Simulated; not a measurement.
Wanted: the native input for a run.

```
Task                : single point
Functional          : PBEsol
Potentials or basis : built-in PAW
Cutoff              : 420 eV (not typed: the program's choice for these potentials)
k mesh              : 8 × 8 × 4
Occupations         : fermi-dirac, width 0.05 eV
Spin                : collinear spin, ferromagnetic start
Starting moments    : [2.25, 0.75, 0.0, 0.0] μB
Fixed moment        : 3 μB
```

TiCrP2:

```xyz
4
Lattice="3.4532 0.0000 0.0000 -1.7266 2.9906 0.0000 0.0000 0.0000 5.7477" Properties=species:S:1:pos:R:3 pbc="T T T"
Cr    0.0000    0.0000    2.8738
Ti    0.0000    0.0000    0.0000
P     1.7266    0.9969    4.2180
P     0.0000    1.9937    1.5297
```

The cell comes from a database or a generator and needn't be the stable form of this composition.

The input as run:

input.yaml

```yaml
crystal:
  lattice:
    - [3.4532345463, 0.0, 0.0]
    - [-1.7266172731, 2.9905888423, 0.0]
    - [0.0, 0.0, 5.74769]
  atoms:
    - { symbol: Cr, position: [0.0, 0.0, 0.5], spin: 2.25 }
    - { symbol: Ti, position: [0.0, 0.0, 0.0], spin: 0.75 }
    - { symbol: P, position: [0.6666666667, 0.3333333333, 0.733854] }
    - { symbol: P, position: [0.3333333333, 0.6666666667, 0.266146] }
hamiltonian:
  xc: pbesol
  pseudopotentials: { kind: paw }
magnetization:
  spin_polarized: true
  initial_magnetization: 3.0
  spin_locking: { lock_magnetization: hard }
kpoints:
  mp_grid: { grid: [8, 8, 4] }
scf:
  occupations: { method: fermi_dirac, width: 0.05 }
  lower_state_search: "off"
output:
  forces: true
  stress: true
  eigenvalues: true
```

Potentials or basis: built-in PAW.

Command:

```sh
$ dft run input.yaml --threads 2 --pin off --max-ram 5632MiB --backend cpu --events-out ev --progress --plain --runs-dir out
```

It gave:

| Quantity | Value |
| --- | --- |
| Pressure | -2.7 GPa |
| Largest force | 0.015 eV/Å |
| Net moment | 3.00 μB per cell |
| Absolute moment | 3.24 μB per cell |
| Site moments | Cr +2.30; Ti +0.34; P -0.05 μB |

Caveat: the total moment is fixed, so each spin has its own Fermi level; a cell with one magnetic atom can't hold antiferromagnetic order, which such compounds often take; the PAW data sets come from PBE, with cores solved anew for the run's functional, which leaves a small shift of forces and pressure; the thresholds are loose for stress.

Wall time 4.8 s on 2 threads of Arm Neoverse V2, with other jobs on the host, peak memory 0.4 GiB.
